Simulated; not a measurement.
# C2H8FNSi: one molecule under many settings

How do the results and run time of C2H8FNSi respond when the settings are drawn wide?

Computed with an electronic-structure code, Gaussian basis. Level: the settings change from run to run.

## Step 1: The geometry

The geometry comes from an earlier relaxation with PBE0-D4 in a triple-zeta def2 set; it is a stationary point, not always the lowest conformer.

SMILES `C[Si](C)(N)F`, 13 atoms, charge 0, spin multiplicity 1.

Atoms are counted from 1 here; the program's logs count them from 0.

Bond lengths: C1–Si2 1.856 Å, C1–H6 1.092 Å, C1–H7 1.093 Å, C1–H8 1.093 Å, Si2–C3 1.856 Å, Si2–N4 1.707 Å, Si2–F5 1.615 Å, C3–H9 1.092 Å, C3–H10 1.093 Å, C3–H11 1.092 Å, N4–H12 1.007 Å, N4–H13 1.007 Å. Angles: Si2–C1–H6 111.1°, Si2–C1–H7 110.7°, Si2–C1–H8 111.0°, H6–C1–H7 108.4°, H6–C1–H8 108.1°, H7–C1–H8 107.5°, C1–Si2–C3 114.8°, C1–Si2–N4 108.9°, C1–Si2–F5 106.0°, C3–Si2–N4 108.9°, C3–Si2–F5 106.0°, N4–Si2–F5 112.3°, Si2–C3–H9 111.1°, Si2–C3–H10 110.9°, Si2–C3–H11 110.7°, H9–C3–H10 108.1°, H9–C3–H11 108.4°, H10–C3–H11 107.5° and more.

As a file:

```mol
C2H8FNSi
  3D, bonds by distance, orders not assigned

 13 12  0  0  0  0  0  0  0  0999 V2000
   -1.6412    0.0555   -0.5035 C   0  0
    0.1768    0.3017   -0.2237 Si  0  0
    1.1592   -1.2652   -0.0687 C   0  0
    0.3988    1.2360    1.1873 N   0  0
    0.7327    1.0460   -1.5445 F   0  0
   -2.0896   -0.5186    0.3102 H   0  0
   -1.8199   -0.4774   -1.4403 H   0  0
   -2.1605    1.0157   -0.5672 H   0  0
    0.7926   -1.8787    0.7572 H   0  0
    2.2153   -1.0481    0.1131 H   0  0
    1.0981   -1.8527   -0.9877 H   0  0
   -0.1740    2.0442    1.3685 H   0  0
    1.3116    1.3418    1.5992 H   0  0
  1  2  8  0
  2  3  8  0
  2  4  8  0
  2  5  8  0
  1  6  8  0
  1  7  8  0
  1  8  8  0
  3  9  8  0
  3 10  8  0
  3 11  8  0
  4 12  8  0
  4 13  8  0
M  END
```

## Step 2: BHLYP/cc-pVDZ

Options: charge +1, multiplicity 2, D4 dispersion, relativity set to none, high accuracy.

The input, in.yaml:

```yaml
crystal:
  periodic: [false, false, false]
  atoms:
    - {symbol: C, position_ang: [-1.641195, 0.055540, -0.503504]}
    - {symbol: Si, position_ang: [0.176842, 0.301660, -0.223712]}
    - {symbol: C, position_ang: [1.159170, -1.265219, -0.068667]}
    - {symbol: N, position_ang: [0.398827, 1.235961, 1.187290]}
    - {symbol: F, position_ang: [0.732735, 1.046004, -1.544463]}
    - {symbol: H, position_ang: [-2.089598, -0.518648, 0.310205]}
    - {symbol: H, position_ang: [-1.819884, -0.477403, -1.440313]}
    - {symbol: H, position_ang: [-2.160500, 1.015692, -0.567187]}
    - {symbol: H, position_ang: [0.792584, -1.878744, 0.757215]}
    - {symbol: H, position_ang: [2.215296, -1.048085, 0.113122]}
    - {symbol: H, position_ang: [1.098100, -1.852736, -0.987696]}
    - {symbol: H, position_ang: [-0.173964, 2.044164, 1.368531]}
    - {symbol: H, position_ang: [1.311587, 1.341816, 1.599168]}
basis:
  gaussian: {orbitals: cc-pVDZ}
total_charge: 1
magnetization: {spin_polarized: true, initial_magnetization: 1}
hamiltonian: {xc: {name: BHLYP}, dispersion: d4, pseudopotentials: {relativity: none}}
accuracy: high
```

Run with:

```bash
dft run in.yaml --threads 4 --pin off --events-out ev --progress --plain --max-ram 10444MiB
```

Standard output:

```text
Functional definition: BHLYP
  name "BHLYP"
  cite "Becke, J. Chem. Phys. 98, 1372 (1993) doi:10.1063/1.464304"
  cite "Becke, Phys. Rev. A 38, 3098 (1988) doi:10.1103/PhysRevA.38.3098"
  cite "Lee, Yang & Parr, Phys. Rev. B 37, 785 (1988) doi:10.1103/PhysRevB.37.785"
  parameter a = 0.5
  exchange = (1 - a)*b88_x + a*exact_x
  correlation = lyp_c
2739 factors; integrals over basis functions are off by at most 3.7e-9 eV
mean field evaluation 1: about -14268.6597 eV, gradient 5.1e1 eV
mean field evaluation 2: about -14270.7656 eV, gradient 4.7e1 eV
mean field evaluation 4: about -14279.1217 eV, gradient 1.3e0 eV
mean field evaluation 8: about -14279.1879 eV, gradient 5.4e-2 eV
mean field evaluation 16: about -14279.1879 eV, gradient 6.4e-4 eV
mean field evaluation 32: about -14279.1879 eV, gradient 1.5e-7 eV
mean field -14279.18793711 eV, -524.7504779077 hartree, gradient 6.1e-8 eV, S^2 0.754328; 2 other end points of the search recorded, 0 dependent functions left out
reference -14279.18796541 eV, -524.7504789475 hartree; 25, 24 occupied and 89, 90 virtual orbitals, 2739 factors
Total energy: -14279.45826687 eV, -524.7604123430 hartree
```

Wall time 7 s (4 threads of Intel Xeon at 2.80GHz, shared host); peak memory 0.72 GiB.

⟨S²⟩ 0.754.

## Step 3: r2SCAN0/x2c-TZVPPall

This run has a grid of angular degree 23, D4 dispersion.

in.yaml, as its differences from that of step 2:

```diff
@@ -17,6 +17,4 @@
 basis:
-  gaussian: {orbitals: cc-pVDZ}
-total_charge: 1
-magnetization: {spin_polarized: true, initial_magnetization: 1}
-hamiltonian: {xc: {name: BHLYP}, dispersion: d4, pseudopotentials: {relativity: none}}
-accuracy: high
+  gaussian: {orbitals: x2c-TZVPPall, final_grid: {core_spheres: 8, valence_spheres: 7, degree: 23}}
+hamiltonian: {xc: {name: r2SCAN0}, dispersion: d4}
+output: {forces: true}
```

Launched as before.

Standard output:

```text
Functional definition: r2SCAN0
  name "r2SCAN0"
  cite "Bursch, Neugebauer, Ehlert & Grimme, J. Chem. Phys. 156, 134105 (2022) doi:10.1063/5.0086040"
  cite "Furness, Kaplan, Ning, Perdew & Sun, J. Phys. Chem. Lett. 11, 8208 (2020) doi:10.1021/acs.jpclett.0c02405"
  cite "Furness, Kaplan, Ning, Perdew & Sun, J. Phys. Chem. Lett. 11, 9248 (2020) doi:10.1021/acs.jpclett.0c03077"
  parent r2scan
  parameter a = 0.25
  parameter k0 = 0.174
  parameter k1 = 0.065
  parameter a1 = 4.9479
  exchange = (1 - a)*r2scan_x(k0 = k0, k1 = k1, a1 = a1) + a*exact_x
  correlation = r2scan_c
1445 factors; their error is unknown
mean field evaluation 1: about -14298.7074 eV, gradient 8.2e1 eV
mean field evaluation 2: about -14296.7962 eV, gradient 8.4e1 eV
mean field evaluation 4: about -14311.4980 eV, gradient 3.1e0 eV
mean field evaluation 8: about -14311.5179 eV, gradient 1.8e-1 eV
mean field evaluation 16: about -14311.5369 eV, gradient 1.1e-4 eV
mean field -14311.53692155 eV, -525.9392811590 hartree, gradient 1.3e-5 eV, S^2 0.000000; 0 other end points of the search recorded, 0 dependent functions left out
the calculation of the forces begins
reference -14311.53693111 eV, -525.9392815102 hartree; 25, 25 occupied and 253, 253 virtual orbitals, 1445 factors
Total energy: -14311.61265785 eV, -525.9420644167 hartree
Relativity: scalar
Atom 0 at    -1.641195     0.055540    -0.503504 Å, force    -0.012594    -0.009178    -0.006911 eV/Å
Atom 1 at     0.176842     0.301660    -0.223712 Å, force     0.068428     0.116490    -0.092148 eV/Å
Atom 2 at     1.159170    -1.265219    -0.068667 Å, force     0.002713    -0.015995    -0.005279 eV/Å
Atom 3 at     0.398827     1.235961     1.187290 Å, force     0.041842     0.070474    -0.071708 eV/Å
Atom 4 at     0.732735     1.046004    -1.544463 Å, force    -0.119123    -0.159839     0.285362 eV/Å
Atom 5 at    -2.089598    -0.518648     0.310205 Å, force     0.066405     0.098121    -0.137784 eV/Å
Atom 6 at    -1.819884    -0.477403    -1.440313 Å, force     0.022525     0.089969     0.152264 eV/Å
Atom 7 at    -2.160500     1.015692    -0.567187 Å, force     0.084860    -0.156991     0.011963 eV/Å
Atom 8 at     0.792584    -1.878744     0.757215 Å, force     0.068178     0.097700    -0.137420 eV/Å
Atom 9 at     2.215296    -1.048085     0.113122 Å, force    -0.172437    -0.035321    -0.027986 eV/Å
Atom 10 at     1.098100    -1.852736    -0.987696 Å, force     0.016108     0.091969     0.150853 eV/Å
Atom 11 at    -0.173964     2.044164     1.368531 Å, force     0.154885    -0.184115    -0.032229 eV/Å
Atom 12 at     1.311587     1.341816     1.599168 Å, force    -0.221789    -0.003284    -0.088978 eV/Å
Dipole moment:    -0.065098    -0.032824     0.321028 e Å
```

Run time: 4 s. Hardware: 4 threads of Intel Xeon at 2.80GHz, shared host; peak memory 0.87 GiB.

Largest force 0.348 eV/Å, dipole 1.58 D.

## Step 4: B2PLYP/def2-mTZVP

This run has atoms shaken by 0.15 Å.

The input, in.yaml:

```yaml
crystal:
  periodic: [false, false, false]
  atoms:
    - {symbol: C, position_ang: [-1.465650, -0.215642, -0.628973]}
    - {symbol: Si, position_ang: [0.050871, 0.412509, -0.490649]}
    - {symbol: C, position_ang: [1.172764, -1.381969, -0.040903]}
    - {symbol: N, position_ang: [0.345433, 1.209272, 0.797754]}
    - {symbol: F, position_ang: [0.786777, 1.100905, -1.431610]}
    - {symbol: H, position_ang: [-1.837764, -0.539531, 0.487423]}
    - {symbol: H, position_ang: [-1.742265, -0.420400, -1.413691]}
    - {symbol: H, position_ang: [-1.866136, 0.992478, -0.575916]}
    - {symbol: H, position_ang: [0.813952, -1.814141, 0.910949]}
    - {symbol: H, position_ang: [2.373830, -0.869695, -0.250681]}
    - {symbol: H, position_ang: [1.156756, -1.913263, -0.944471]}
    - {symbol: H, position_ang: [0.104296, 1.991913, 1.242372]}
    - {symbol: H, position_ang: [1.445133, 1.417903, 1.547762]}
basis:
  gaussian: {orbitals: def2-mTZVP}
hamiltonian: {xc: {name: B2PLYP}}
output: {forces: true}
```

Same command.

Standard output:

```text
Functional definition: B2PLYP
  name "B2PLYP"
  cite "Grimme, J. Chem. Phys. 124, 034108 (2006) doi:10.1063/1.2148954"
  cite "Becke, Phys. Rev. A 38, 3098 (1988) doi:10.1103/PhysRevA.38.3098"
  cite "Lee, Yang & Parr, Phys. Rev. B 37, 785 (1988) doi:10.1103/PhysRevB.37.785"
  parameter a = 0.53
  parameter c = 0.27
  exchange = (1 - a)*b88_x + a*exact_x
  correlation = (1 - c)*lyp_c + c*(mp2_os + mp2_ss)
1122 factors; integrals over basis functions are off by at most 1.0e-3 eV
mean field evaluation 1: about -14256.0836 eV, gradient 7.8e1 eV
mean field evaluation 2: about -14256.1532 eV, gradient 7.8e1 eV
mean field evaluation 4: about -14268.5508 eV, gradient 7.4e0 eV
mean field evaluation 8: about -14268.6762 eV, gradient 4.7e-1 eV
mean field evaluation 16: about -14268.6768 eV, gradient 3.4e-4 eV
mean field -14268.67682001 eV, -524.3642014789 hartree, gradient 1.7e-6 eV, S^2 0.000000; 0 other end points of the search recorded, 0 dependent functions left out
9 core orbitals not correlated: weight in the atoms' cores, before any rotation towards them, 1.000 or more for the frozen orbitals, at most 0.000 for the correlated occupied ones
reference -14268.67699731 eV, -524.3642079945 hartree; 16, 16 occupied and 97, 97 virtual orbitals, 1122 factors
second order -24.66205849 eV of doubles, -0.00000000 eV of singles
the calculation of the forces begins
Total energy: -14275.33575310 eV, -524.6089127564 hartree
Atom 0 at    -1.465650    -0.215642    -0.628973 Å, force    -1.703010     7.174652    16.106643 eV/Å
Atom 1 at     0.050871     0.412509    -0.490649 Å, force     0.771689   -12.545430     7.853021 eV/Å
Atom 2 at     1.172764    -1.381969    -0.040903 Å, force     2.118776     5.262293    -1.420119 eV/Å
Atom 3 at     0.345433     1.209272     0.797754 Å, force     6.258625     2.454257     9.654766 eV/Å
Atom 4 at     0.786777     1.100905    -1.431610 Å, force     7.124371     7.131315   -12.632164 eV/Å
Atom 5 at    -1.837764    -0.539531     0.487423 Å, force     0.682255     0.007440    -3.520926 eV/Å
Atom 6 at    -1.742265    -0.420400    -1.413691 Å, force    -5.953715    -5.261461   -13.903946 eV/Å
Atom 7 at    -1.866136     0.992478    -0.575916 Å, force    -0.140755    -2.402709    -0.173729 eV/Å
Atom 8 at     0.813952    -1.814141     0.910949 Å, force     0.980244     0.014427    -0.693059 eV/Å
Atom 9 at     2.373830    -0.869695    -0.250681 Å, force    -3.101417    -1.735791     1.809952 eV/Å
Atom 10 at     1.156756    -1.913263    -0.944471 Å, force    -0.549185    -1.795045    -0.739142 eV/Å
Atom 11 at     0.104296     1.991913     1.242372 Å, force    -3.174073     3.927550     1.260673 eV/Å
Atom 12 at     1.445133     1.417903     1.547762 Å, force    -3.313805    -2.231498    -3.601970 eV/Å
Dipole moment:    -0.413864     0.475785     0.137704 e Å
```

Wall time 3.9 s (4 threads of Intel Xeon at 2.80GHz, shared host); peak memory 0.34 GiB.

Largest force 17.714 eV/Å, dipole 3.10 D.

## Step 5: SPW92/def2-TZVPD

Set apart from the defaults: high accuracy.

The input, in.yaml:

```yaml
crystal:
  periodic: [false, false, false]
  atoms:
    - {symbol: C, position_ang: [-1.641195, 0.055540, -0.503504]}
    - {symbol: Si, position_ang: [0.176842, 0.301660, -0.223712]}
    - {symbol: C, position_ang: [1.159170, -1.265219, -0.068667]}
    - {symbol: N, position_ang: [0.398827, 1.235961, 1.187290]}
    - {symbol: F, position_ang: [0.732735, 1.046004, -1.544463]}
    - {symbol: H, position_ang: [-2.089598, -0.518648, 0.310205]}
    - {symbol: H, position_ang: [-1.819884, -0.477403, -1.440313]}
    - {symbol: H, position_ang: [-2.160500, 1.015692, -0.567187]}
    - {symbol: H, position_ang: [0.792584, -1.878744, 0.757215]}
    - {symbol: H, position_ang: [2.215296, -1.048085, 0.113122]}
    - {symbol: H, position_ang: [1.098100, -1.852736, -0.987696]}
    - {symbol: H, position_ang: [-0.173964, 2.044164, 1.368531]}
    - {symbol: H, position_ang: [1.311587, 1.341816, 1.599168]}
basis:
  gaussian: {orbitals: def2-TZVPD}
hamiltonian: {xc: {name: SPW92}}
accuracy: high
```

Launched as before.

Standard output:

```text
Functional definition: SPW92
  name "SPW92"
  cite "Dirac, Proc. Camb. Phil. Soc. 26, 376 (1930) doi:10.1017/S0305004100016108"
  cite "Slater, Phys. Rev. 81, 385 (1951) doi:10.1103/PhysRev.81.385"
  cite "Perdew & Wang, Phys. Rev. B 45, 13244 (1992) doi:10.1103/PhysRevB.45.13244"
  exchange = slater_x
  correlation = pw_c
4419 factors; integrals over basis functions are off by at most 4.5e-9 eV
mean field evaluation 1: about -14188.6320 eV, gradient 1.1e2 eV
mean field evaluation 2: about -14142.5272 eV, gradient 1.6e2 eV
mean field evaluation 4: about -14212.9162 eV, gradient 1.9e1 eV
mean field evaluation 8: about -14213.6126 eV, gradient 6.1e-1 eV
mean field evaluation 16: about -14213.6133 eV, gradient 3.6e-5 eV
mean field -14213.61328844 eV, -522.3406540170 hartree, gradient 1.7e-8 eV, S^2 0.000000; 0 other end points of the search recorded, 0 dependent functions left out
reference -14213.61329387 eV, -522.3406542165 hartree; 25, 25 occupied and 241, 241 virtual orbitals, 4419 factors
Total energy: -14213.61329387 eV, -522.3406542165 hartree
```

It took 9.5 s on 4 threads of Intel Xeon at 2.80GHz, shared host; peak memory 2 GiB.

## Step 6: wB97/aug-cc-pVDZ

Set apart from the defaults: unrestricted orbitals, the search for lower states set to off.

in.yaml, as its differences from that of step 5:

```diff
@@ -17,4 +17,6 @@
 basis:
-  gaussian: {orbitals: def2-TZVPD}
-hamiltonian: {xc: {name: SPW92}}
-accuracy: high
+  gaussian: {orbitals: aug-cc-pVDZ}
+magnetization: {spin_polarized: true, initial_magnetization: 0}
+hamiltonian: {xc: {name: wB97}}
+scf: {lower_state_search: off}
+output: {forces: true}
```

Same command.

Standard output:

```text
Functional definition: wB97
  name "wB97"
  cite "Chai & Head-Gordon, J. Chem. Phys. 128, 084106 (2008) doi:10.1063/1.2834918"
  cite "Becke, J. Chem. Phys. 107, 8554 (1997) doi:10.1063/1.475007"
  parameter omega = 0.4/bohr
  parameter cx1 = 1.13116
  parameter cx2 = -2.74915
  parameter cx3 = 12.0900
  parameter cx4 = -5.71642
  parameter css1 = -2.55352
  parameter css2 = 11.8926
  parameter css3 = -26.9452
  parameter css4 = 17.0927
  parameter cos1 = 3.99051
  parameter cos2 = -17.0066
  parameter cos3 = 1.07292
  parameter cos4 = 8.88211
  # The coefficients of nought are those of the uniform gas.
  exchange = spin_sum(e_x_unif_sr(omega)*poly(b97_u_x, 1, cx1, cx2, cx3, cx4)) + exact_x_lr(omega)
  correlation = spin_sum(e_c_pw_same_spin*poly(b97_u_same, 1, css1, css2, css3, css4))
      + integral(e_c_pw_opposite_spin*poly(b97_u_opposite, 1, cos1, cos2, cos3, cos4))
these checks for a lower state are left out or cut short: stability, starts, cluster_reference, orbital_swaps, neighbouring_geometries, increment
1735 factors; their error is unknown
940 factors; integrals over basis functions are off by at most 8.5e-6 eV
mean field evaluation 1: about -14283.6983 eV, gradient 4.5e1 eV
mean field evaluation 2: about -14287.3223 eV, gradient 3.5e1 eV
mean field evaluation 4: about -14291.8887 eV, gradient 1.3e0 eV
mean field evaluation 8: about -14291.8959 eV, gradient 1.5e-2 eV
mean field evaluation 16: about -14291.8317 eV, gradient 6.4e-5 eV
mean field -14291.83169623 eV, -525.2151274851 hartree, gradient 6.3e-6 eV, S^2 0.000000; 0 other end points of the search recorded, 0 dependent functions left out
the calculation of the forces begins
reference -14291.83167315 eV, -525.2151266368 hartree; 25, 25 occupied and 166, 166 virtual orbitals, 1735 factors
Total energy: -14291.83167315 eV, -525.2151266368 hartree
Atom 0 at    -1.641195     0.055540    -0.503504 Å, force     0.038052     0.018263    -0.019101 eV/Å
Atom 1 at     0.176842     0.301660    -0.223712 Å, force    -0.641318    -1.112362     0.745670 eV/Å
Atom 2 at     1.159170    -1.265219    -0.068667 Å, force    -0.004132     0.038459    -0.026224 eV/Å
Atom 3 at     0.398827     1.235961     1.187290 Å, force     0.047862     0.300181     0.585003 eV/Å
Atom 4 at     0.732735     1.046004    -1.544463 Å, force     0.603251     0.813374    -1.412616 eV/Å
Atom 5 at    -2.089598    -0.518648     0.310205 Å, force    -0.100456    -0.130328     0.187403 eV/Å
Atom 6 at    -1.819884    -0.477403    -1.440313 Å, force    -0.042094    -0.121669    -0.208904 eV/Å
Atom 7 at    -2.160500     1.015692    -0.567187 Å, force    -0.110729     0.207783    -0.011682 eV/Å
Atom 8 at     0.792584    -1.878744     0.757215 Å, force    -0.085005    -0.137470     0.189699 eV/Å
Atom 9 at     2.215296    -1.048085     0.113122 Å, force     0.227682     0.048549     0.041168 eV/Å
Atom 10 at     1.098100    -1.852736    -0.987696 Å, force    -0.014718    -0.135235    -0.205295 eV/Å
Atom 11 at    -0.173964     2.044164     1.368531 Å, force    -0.103006     0.171854     0.044242 eV/Å
Atom 12 at     1.311587     1.341816     1.599168 Å, force     0.184612     0.038599     0.090635 eV/Å
Dipole moment:    -0.075854    -0.058095     0.313489 e Å
Checks for a lower state left out: stability, starts, cluster_reference, orbital_swaps, neighbouring_geometries, increment
```

Run time: 6.5 s. Hardware: 4 threads of Intel Xeon at 2.80GHz, shared host; peak memory 0.53 GiB.

Largest force 1.738 eV/Å, dipole 1.57 D, ⟨S²⟩ 0.000.

## Step 7: wB97X/6-31G

Set apart from the defaults: charge +1, multiplicity 2.

in.yaml, as its differences from that of step 6:

```diff
@@ -17,6 +17,5 @@
 basis:
-  gaussian: {orbitals: aug-cc-pVDZ}
-magnetization: {spin_polarized: true, initial_magnetization: 0}
-hamiltonian: {xc: {name: wB97}}
-scf: {lower_state_search: off}
-output: {forces: true}
+  gaussian: {orbitals: 6-31G}
+total_charge: 1
+magnetization: {spin_polarized: true, initial_magnetization: 1}
+hamiltonian: {xc: {name: wB97X}}
```

Launched as before.

Standard output:

```text
Functional definition: wB97X
  name "wB97X"
  cite "Chai & Head-Gordon, J. Chem. Phys. 128, 084106 (2008) doi:10.1063/1.2834918"
  cite "Becke, J. Chem. Phys. 107, 8554 (1997) doi:10.1063/1.475007"
  parameter omega = 0.3/bohr
  parameter cx = 0.157706
  parameter cx1 = 0.726479
  parameter cx2 = 1.04760
  parameter cx3 = -5.70635
  parameter cx4 = 13.2794
  parameter css1 = -4.33879
  parameter css2 = 18.2308
  parameter css3 = -31.7430
  parameter css4 = 17.2901
  parameter cos1 = 2.37031
  parameter cos2 = -11.3995
  parameter cos3 = 6.58405
  parameter cos4 = -3.78132
  # The coefficients of nought are those of the uniform gas.
  exchange = spin_sum(e_x_unif_sr(omega)*poly(b97_u_x, 1 - cx, cx1, cx2, cx3, cx4)) + cx*exact_x_sr(omega)
      + exact_x_lr(omega)
  correlation = spin_sum(e_c_pw_same_spin*poly(b97_u_same, 1, css1, css2, css3, css4))
      + integral(e_c_pw_opposite_spin*poly(b97_u_opposite, 1, cos1, cos2, cos3, cos4))
857 factors; integrals over basis functions are off by at most 2.2e-4 eV
321 factors; integrals over basis functions are off by at most 3.4e-6 eV
mean field evaluation 1: about -14266.3533 eV, gradient 5.1e1 eV
mean field evaluation 2: about -14264.0726 eV, gradient 5.8e1 eV
mean field evaluation 4: about -14276.4482 eV, gradient 4.1e0 eV
mean field evaluation 8: about -14276.8247 eV, gradient 1.5e0 eV
mean field evaluation 16: about -14277.2296 eV, gradient 3.3e-1 eV
mean field evaluation 32: about -14277.2376 eV, gradient 3.9e-5 eV
mean field -14277.23761538 eV, -524.6788049061 hartree, gradient 3.8e-5 eV, S^2 0.753637; 2 other end points of the search recorded, 0 dependent functions left out
reference -14277.23758882 eV, -524.6788039298 hartree; 25, 24 occupied and 40, 41 virtual orbitals, 857 factors
Total energy: -14277.23758882 eV, -524.6788039298 hartree
```

Run time: 6 s. Hardware: 4 threads of Intel Xeon at 2.80GHz, shared host; peak memory 0.35 GiB.

⟨S²⟩ 0.754.

## Step 8: revPBE0/def2-TZVP

This run has multiplicity 3, D3(BJ) with three-body dispersion, the search for lower states set to full.

in.yaml, as its differences from that of step 7:

```diff
@@ -17,5 +17,5 @@
 basis:
-  gaussian: {orbitals: 6-31G}
-total_charge: 1
-magnetization: {spin_polarized: true, initial_magnetization: 1}
-hamiltonian: {xc: {name: wB97X}}
+  gaussian: {orbitals: def2-TZVP}
+magnetization: {spin_polarized: true, initial_magnetization: 2}
+hamiltonian: {xc: {name: revPBE0}, dispersion: d3bjatm}
+scf: {lower_state_search: full}
```

Launched as before.

Standard output:

```text
Functional definition: revPBE0
  name "revPBE0"
  cite "Zhang & Yang, Phys. Rev. Lett. 80, 890 (1998) doi:10.1103/PhysRevLett.80.890"
  cite "Adamo & Barone, J. Chem. Phys. 110, 6158 (1999) doi:10.1063/1.478522"
  cite "Perdew, Burke & Ernzerhof, Phys. Rev. Lett. 77, 3865 (1996) doi:10.1103/PhysRevLett.77.3865"
  parameter a = 0.25
  parameter kappa = 1.245
  parameter beta = 0.06672455060314922
  exchange = (1 - a)*pbe_x(kappa = kappa, mu = beta*pi^2/3) + a*exact_x
  correlation = pbe_c(beta = beta)
1291 factors; their error is unknown
mean field evaluation 1: about -14272.0065 eV, gradient 5.3e1 eV
mean field evaluation 2: about -14261.8165 eV, gradient 6.2e1 eV
mean field evaluation 4: about -14284.4646 eV, gradient 4.4e0 eV
mean field evaluation 8: about -14284.6499 eV, gradient 3.4e-1 eV
mean field evaluation 16: about -14284.6827 eV, gradient 7.8e-4 eV
mean field evaluation 32: about -14279.8244 eV, gradient 7.5e0 eV
mean field evaluation 64: about -14284.6827 eV, gradient 8.4e-3 eV
mean field evaluation 96: about -14284.6827 eV, gradient 2.2e-5 eV
mean field evaluation 128: about -14230.7517 eV, gradient 6.8e1 eV
mean field evaluation 160: about -14284.6827 eV, gradient 3.7e-2 eV
mean field evaluation 192: about -14284.6827 eV, gradient 3.3e-5 eV
mean field -14284.68267459 eV, -524.9524057855 hartree, gradient 2.8e-5 eV, S^2 2.003321; 9 other end points of the search recorded, 0 dependent functions left out
reference -14284.68271976 eV, -524.9524074456 hartree; 26, 24 occupied and 183, 185 virtual orbitals, 1291 factors
Total energy: -14285.24544118 eV, -524.9730870761 hartree
```

Run time: 21 s. Hardware: 4 threads of Intel Xeon at 2.80GHz, shared host; peak memory 0.93 GiB.

⟨S²⟩ 2.003.

(Part 1 of 2 ends here.)
